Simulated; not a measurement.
# CsReAs4: a trial structure relaxed, part 3 of 4

The task: take a trial cell of CsReAs4 to zero force and stress.

DFT PBE, scalar-relativistic, plane waves, PAW. Earlier steps stand in the parts before.

## Step 6: Changed: occupations.width 0.025

Contents of input.yaml:

```yaml
crystal:
  lattice:
    - [0.0, 4.3523482268, 4.3523482268]
    - [4.3523482268, 0.0, 4.3523482268]
    - [4.3523482268, 4.3523482268, 0.0]
  atoms:
    - { symbol: Cs, position: [0.25, 0.25, 0.25] }
    - { symbol: Re, position: [0.0, 0.0, 0.0], spin: 4.14 }
    - { symbol: As, position: [0.6467015346, 0.6467015346, 0.6467015346] }
    - { symbol: As, position: [0.6467015346, 0.6467015346, 0.0598953962] }
    - { symbol: As, position: [0.6467015346, 0.0598953962, 0.6467015346] }
    - { symbol: As, position: [0.0598953962, 0.6467015346, 0.6467015346] }
basis:
  ecutwfc: 420
kpoints:
  mp_grid: { grid: [8, 8, 8] }
hamiltonian:
  xc: pbe
scf:
  occupations: { method: gaussian, width: 0.025 }
output:
  forces: true
  eigenvalues: true
  stress: true
magnetization:
  spin_polarized: true
```

The run is started by

```sh
$ dft run input.yaml --threads 1 --pin off --max-ram 2560MiB --backend cpu --events-out ev --progress --plain --runs-dir out
```

The program printed:

```text
Warning: RAYON_NUM_THREADS=1 ignored (pool sized by the plan → 1); use --threads N
Engine: dft, aarch64-unknown-linux-gnu
Pseudopotentials: kind: paw
Pseudopotential: Cs, paw, valence charge 9, recommended cutoff 420 eV (normal), Cs.paw
Pseudopotential: Re, paw, valence charge 15, recommended cutoff 420 eV (normal), Re.paw
Pseudopotential: As, paw, valence charge 15, recommended cutoff 420 eV (normal), As.paw
Functional definition: PBE
  parameter kappa = 0.804
  parameter beta = 0.06672455060314922
  exchange = pbe_x(kappa = kappa, mu = beta*pi^2/3)
  correlation = pbe_c(beta = beta)
Crystal: 6 atoms, lattice volume = 164.892 Å³
Basis set: ecut = 420 eV, 3215 PW (Γ), exchange–correlation on 90×90×90 points (8 copies of the dense FFT grid, shifted against one another)
Bands: 53, of which v1, the nominal top of the filled ones, is band 42 counted from 1 (41 counted from 0)
Symmetry: 24 space group operations
Space group: F-43m (ITA 216), of the structure as read, at distance tolerance 5.5e-5 Å
Magnetic group: BNS 216.74 (UNI 1576), of the structure as read, at distance tolerance 5.5e-5 Å
k-points: 29 of 512 (time reversal used)
Non-local potential: Cs, projectors of the file, l = 0: 3, l = 1: 2, l = 2: 2, l = 3: 2
Non-local potential: Re, projectors of the file, l = 0: 3, l = 1: 2, l = 2: 2, l = 3: 1
Non-local potential: As, projectors of the file, l = 0: 2, l = 1: 2, l = 2: 3, l = 3: 1
PAW form: soft (Blöchl's): semilocal exchange-correlation on the pseudo side does not see the compensation charge
PAW one-centre angular grid: Cs, 194 points (default); XC on 64 Gauss nodes
PAW one-centre angular grid: Re, 590 points (default); XC on 64 Gauss nodes
PAW one-centre angular grid: As, 590 points (default); XC on 64 Gauss nodes
Initial density: superposition of atomic densities (chi_scale 0.1, normalization cell, long waves kept (reshape's long-wave potential 0.00 eV rms))
Starting moments: Σ|m| = 4.14 μB on 1 of 6 sites
Initial wavefunctions: pseudopotential atomic-orbital guess
Functional: x = pbe(κ = 0.804, μ = 0.2195149727645171), c = pbe(β = 0.06672455060314922)
iter 1 solved again at ethr=2.33e-3 eV; its pass at ethr=3.10e-3 eV (dr2=1.96e0 eV) is discarded
SCF iter   1: F=—  HF=-35958.153840 eV  |F-HF|=—  |Δ(HF+E_count)|=         —  Δρ=1.36e-2 (↑1.36e-2 ↓1.21e-2)  dr2=1.98e0  dr2_m=2.43e-2  M=4.000 μB ∫|m|=4.384 μB  β_m=0.30  ethr=2.33e-3  ⟨swp⟩=1.0  Hψ=14765  notcnv=0
Mixer restart at iter 1: flushing history
preconditioner: auto → Kerker (q_TF=auto, 2.438 Å⁻¹)  [metal: Δε(μ)=0.010 eV  Ē_g=8.175 eV  σ=0.025 eV  W_gap=0.21  n_scr=50 (ndim 8)  ℏωp=16.9 eV  f_vac=0.000  D(μ)=1.70/eV (n_scr^D=8)]
spin=Collinear: Kerker preconditioning applied to the charge; magnetization (m = ρ↑ − ρ↓) channel mixes plain (no charge-response kernel on spin).
SCF iter   2: F=—  HF=-35957.893936 eV  |F-HF|=—  |Δ(HF+E_count)|=   2.60e-1  Δρ=1.01e-2 (↑1.01e-2 ↓9.44e-3)  dr2=1.27e0  dr2_m=1.28e-2  M=4.000 μB ∫|m|=4.443 μB  β_m=0.65  ethr=2.33e-3  ⟨swp⟩=2.0  Hψ=3586  notcnv=0
SCF iter   3: F=—  HF=-35957.500931 eV  |F-HF|=—  |Δ(HF+E_count)|=   3.93e-1  Δρ=2.84e-3 (↑2.84e-3 ↓2.38e-3)  dr2=1.43e-1  dr2_m=7.55e-4  M=4.000 μB ∫|m|=4.624 μB  β_m=0.67  ethr=1.51e-3  ⟨swp⟩=3.5  Hψ=4929  notcnv=0
SCF iter   4: F=—  HF=-35957.460381 eV  |F-HF|=—  |Δ(HF+E_count)|=   4.06e-2  Δρ=1.41e-3 (↑1.41e-3 ↓1.37e-3)  dr2=3.29e-2  dr2_m=7.09e-5  M=4.000 μB ∫|m|=4.684 μB  β_m=0.77  ethr=1.71e-4  ⟨swp⟩=4.0  Hψ=6323  notcnv=0  defer=93
SCF iter   5: F=—  HF=-35957.451738 eV  |F-HF|=—  |Δ(HF+E_count)|=   8.64e-3  Δρ=7.60e-4 (↑7.60e-4 ↓7.50e-4)  dr2=8.48e-3  dr2_m=3.58e-5  M=4.000 μB ∫|m|=4.716 μB  β_m=0.89  ethr=3.91e-5  ⟨swp⟩=2.3  Hψ=4489  notcnv=0  defer=178
SCF iter   6: F=—  HF=-35957.450766 eV  |F-HF|=—  |Δ(HF+E_count)|=   9.71e-4  Δρ=3.94e-4 (↑3.94e-4 ↓2.41e-4)  dr2=8.56e-4  dr2_m=2.23e-5  M=4.000 μB ∫|m|=4.718 μB  β_m=0.94  ethr=1.01e-5  ⟨swp⟩=2.0  Hψ=5104  notcnv=0  defer=192
SCF iter   7: F=—  HF=-35957.451157 eV  |F-HF|=—  |Δ(HF+E_count)|=   3.91e-4  Δρ=1.52e-4 (↑6.88e-5 ↓1.52e-4)  dr2=1.49e-4  dr2_m=5.32e-6  M=4.000 μB ∫|m|=4.712 μB  β_m=0.97  ethr=1.02e-6  ⟨swp⟩=2.0  Hψ=5610  notcnv=0  defer=193
SCF iter   8: F=—  HF=-35957.451202 eV  |F-HF|=—  |Δ(HF+E_count)|=   4.54e-5  Δρ=4.61e-5 (↑2.42e-5 ↓4.61e-5)  dr2=1.71e-5  dr2_m=4.02e-7  M=4.000 μB ∫|m|=4.711 μB  β_m=0.99  ethr=1.78e-7  ⟨swp⟩=2.0  Hψ=3406  notcnv=0  defer=193
SCF iter   9: F=—  HF=-35957.451204 eV  |F-HF|=—  |Δ(HF+E_count)|=   1.39e-6  Δρ=1.42e-5 (↑7.17e-6 ↓1.42e-5)  dr2=9.62e-7  dr2_m=4.01e-8  M=4.000 μB ∫|m|=4.711 μB  β_m=0.99  ethr=2.03e-8  ⟨swp⟩=2.0  Hψ=3636  notcnv=0  defer=193
SCF iter  10: F=—  HF=-35957.451204 eV  |F-HF|=—  |Δ(HF+E_count)|=   5.57e-7  Δρ=2.12e-6 (↑1.89e-6 ↓2.12e-6)  dr2=3.77e-8  dr2_m=2.27e-10  M=4.000 μB ∫|m|=4.711 μB  β_m=1.00  ethr=1.15e-9  ⟨swp⟩=2.0  Hψ=3675  notcnv=0  defer=193
SCF iter  11: F=-35957.451204 eV  HF=-35957.451204 eV  |F-HF|=3.64e-11  |Δ(HF+E_count)|=   2.29e-8  Δρ=5.41e-7 (↑4.69e-7 ↓5.41e-7)  dr2=2.91e-9  dr2_m=2.85e-11  M=4.000 μB ∫|m|=4.711 μB  ethr=4.48e-11  ⟨swp⟩=6.7  Hψ=11435  notcnv=0
SCF 1 converged in 11 iterations: F = -35957.451204 eV  dr2 = 2.91e-9
SCF converged after 11 iterations
Magnetization: 4.0000 μB (44.0000 up, 40.0000 down)
Absolute magnetization: 4.7179 μB (∫|ρ↑−ρ↓|, with the PAW one-centre terms)
Spin contamination: 0.3541 ħ² per cell (⟨S²⟩ above its minimum at these occupations)
Per-site moments (μB) at R_I (Å): [(0.014474479251288159, 1.517944750801643), (3.9302234507949465, 1.4711413738344394), (-0.016266812465544147, 1.04909893769467), (-0.01626681246554455, 1.04909893769467), (-0.01626681246554412, 1.04909893769467), (-0.016266812465544313, 1.04909893769467)]
Free energy (F): -35957.451204 eV
Harris-Foulkes:  -35957.451204 eV  (|F-HF|=3.64e-11)
Internal energy: -35957.450582 eV  (E = F + TS)
E sigma→0 (E₀):  -35957.450893 eV
Entropy (-TS):   -0.000622 eV (-0.104 meV/atom)
Fermi energy:    9.235163 eV
--- Per-component energies (eV) ---
  E_band       = -1316.964067
  E_kinetic    = 1083.342079
  E_local      = -9890.713584  (includes V_loc(G=0)·N_el)
  E_nonlocal   = -2595.314792
  E_hartree    = 5029.599832
  E_xc         = -888.881665
  E_vxc        = -739.277193  (∫ρ·V_xc dr)
  E_paw        = -21066.046090  (= ΣΔE_a)
  E_vpaw       = 765.798662  (= ΣTr[D̂ρ^β])
  E_aug_tail   = -0.000049  (compensation charges beyond the density's cutoff)
  E_ewald      = -7629.436313
  E_smearing   = -0.000622  (= −TS)
  E_closure    = -0.000000  (closes the sum)
  Σ components = -35957.451204   (vs F -35957.451204, Δ=0.00e0)
--- Forces (eV/Å), atoms counted from 1 ---
  atom   1  Cs     0.00000000    -0.00000000     0.00000000
  atom   2  Re     0.00000000     0.00000000     0.00000000
  atom   3  As     0.00030354     0.00030354     0.00030354
  atom   4  As    -0.00030354    -0.00030354     0.00030354
  atom   5  As    -0.00030354     0.00030354    -0.00030354
  atom   6  As     0.00030354    -0.00030354    -0.00030354
  max |Σ_I F_I| component: 5.35e-17 eV/Å
--- Stress (GPa, compression-positive) ---
        0.041050      -0.000000       0.000000
       -0.000000       0.041050      -0.000000
        0.000000      -0.000000       0.041050
  P = ⅓ Tr σ = 0.0410 GPa (0.410 kbar)
--- Band table (eV; the first three rows and the last of 58) ---
  k-point 0 ↑: bands = ["-71.5628", "-33.6763", "-33.6763", "-33.6763", "-27.0230", "-26.9854", "-26.9854", "-26.9854", "-26.9774", "-26.9774", "-26.9171", "-26.9171", "-26.9171", "-26.9029", "-26.9029", "-26.9029", "-26.8966", "-26.8966", "-26.8966", "-26.8856", "-26.8856", "-26.8663", "-26.8663", "-26.8663", "-12.4170", "-5.2533", "-0.5811", "-0.5811", "-0.5811", "0.6592", "0.6592", "0.6592", "3.3727", "5.1904", "5.1904", "5.1904", "5.7493", "5.7493", "7.0539", "7.6112", "7.6112", "7.6112", "8.4516", "8.4516", "11.9611", "11.9611", "11.9611", "12.0018", "12.0018", "12.0018", "14.0117", "14.0117", "14.0117"]
  k-point 1 ↑: bands = ["-71.5628", "-33.6764", "-33.6764", "-33.6764", "-27.0229", "-26.9853", "-26.9852", "-26.9852", "-26.9773", "-26.9773", "-26.9173", "-26.9171", "-26.9171", "-26.9029", "-26.9029", "-26.9029", "-26.8967", "-26.8967", "-26.8966", "-26.8856", "-26.8856", "-26.8665", "-26.8665", "-26.8663", "-12.4161", "-5.2408", "-0.6782", "-0.5807", "-0.5807", "0.6270", "0.6335", "0.6335", "3.6034", "5.0671", "5.2428", "5.2428", "5.8631", "5.8631", "7.2475", "7.5951", "7.5951", "7.7190", "8.4151", "8.4151", "11.4555", "11.4555", "11.5555", "11.9754", "12.2190", "12.2190", "13.4417", "13.8643", "13.8643"]
  k-point 2 ↑: bands = ["-71.5628", "-33.6764", "-33.6764", "-33.6764", "-27.0224", "-26.9851", "-26.9848", "-26.9848", "-26.9769", "-26.9769", "-26.9179", "-26.9171", "-26.9171", "-26.9030", "-26.9028", "-26.9028", "-26.8970", "-26.8970", "-26.8966", "-26.8857", "-26.8857", "-26.8669", "-26.8669", "-26.8663", "-12.4140", "-5.2093", "-0.9024", "-0.5796", "-0.5796", "0.5732", "0.5732", "0.5747", "4.0577", "5.0670", "5.3704", "5.3704", "6.1757", "6.1757", "7.3510", "7.5512", "7.5512", "8.0073", "8.3348", "8.3348", "10.6090", "10.6090", "10.9596", "12.0107", "12.5201", "12.5201", "12.5292", "13.5679", "13.5679"]
  k-point 28 ↓: bands = ["-69.9262", "-31.5145", "-31.5145", "-31.5145", "-27.0209", "-26.9853", "-26.9849", "-26.9843", "-26.9779", "-26.9770", "-26.9192", "-26.9184", "-26.9184", "-26.9100", "-26.9097", "-26.9095", "-26.9014", "-26.9013", "-26.9009", "-26.8931", "-26.8929", "-26.8728", "-26.8728", "-26.8724", "-12.4003", "-5.0894", "-1.5789", "-0.9762", "-0.6698", "0.5116", "0.8805", "0.9655", "5.2476", "5.4416", "5.4806", "6.2616", "6.4712", "7.2351", "8.6242", "8.9677", "9.5257", "9.5982", "9.9096", "10.1425", "10.4250", "10.4351", "10.8849", "11.3466", "11.4714", "12.6898", "12.7989", "14.8435", "14.8477"]
```

Wall time 50 s (1 thread of Arm Neoverse V2, shared host); peak memory 0.66 GiB.

| run | ending | energy change | pressure (GPa) | gap (eV) | abs. moment (μB) | force (eV/Å) | cycles | time |
| --- | --- | --- | --- | --- | --- | --- | --- | --- |
| step 5 | converged | 0 | 0.0 | 0.00 | 4.71 | 0.00 | - | 5.7 min |
| variant | converged | +0.1 meV/atom (σ→0) | 0.0 | 0.00 | 4.72 | 0.00 | 11 | 50 s |

Changing the smearing hardly moves the energy: +0.1 meV/atom.

(Part 3 of 4 ends here.)
